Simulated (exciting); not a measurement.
Here is an exciting sodium calculation.

input.xml

```xml
<input>
  <title>ZrIn</title>
  <structure speciespath="./" tshift="false">
    <crystal scale="1">
      <basevect>3.058143919763 1.765620215212 9.678388457546</basevect>
      <basevect>-3.058143919763 1.765620215212 9.678388457546</basevect>
      <basevect>0.000000000000 -3.531240430614 9.678388457546</basevect>
    </crystal>
    <species speciesfile="Zr.xml" rmt="2.3">
      <atom coord="0.500000000000 0.500000000100 0.500000000000"/>
    </species>
    <species speciesfile="In.xml" rmt="2.3">
      <atom coord="0.000000000000 0.000000000000 0.000000000000"/>
    </species>
  </structure>
  <groundstate do="fromscratch" ngridk="10 10 10" rgkmax="9" gmaxvr="14" lmaxapw="10" lmaxmat="10" lmaxvr="8" stype="Gaussian" swidth="0.00183747" nempty="14" ValenceRelativity="iora*" epsengy="1e-05" epspot="1e-05" maxscl="60" tforce="true" outputlevel="normal">
    <libxc exchange="XC_GGA_X_RPBE" correlation="XC_GGA_C_PBE"/>
  </groundstate>
  <properties>
    <chargedensityplot>
      <plot3d>
        <box grid="28 28 28">
          <origin coord="0 0 0"/>
          <point coord="1 0 0"/>
          <point coord="0 1 0"/>
          <point coord="0 0 1"/>
        </box>
      </plot3d>
    </chargedensityplot>
    <elfplot>
      <plot3d>
        <box grid="28 28 28">
          <origin coord="0 0 0"/>
          <point coord="1 0 0"/>
          <point coord="0 1 0"/>
          <point coord="0 0 1"/>
        </box>
      </plot3d>
    </elfplot>
    <exccplot>
      <plot3d>
        <box grid="28 28 28">
          <origin coord="0 0 0"/>
          <point coord="1 0 0"/>
          <point coord="0 1 0"/>
          <point coord="0 0 1"/>
        </box>
      </plot3d>
    </exccplot>
  </properties>
</input>
```

Potentials or basis: all-electron LAPW+lo, shipped species files, valence relativity iora*.

Launch:

```bash
$ OMP_NUM_THREADS=1 exciting_smp
```

**Question.** Estimate the band gap on the k mesh.

**Answer.** None (metal or under the smearing width).

The RPBE single point behind this (2 atoms in its input) took 5.9 min of wall time on one thread of Arm Neoverse V2. The host was shared with other jobs, which can slow a run.
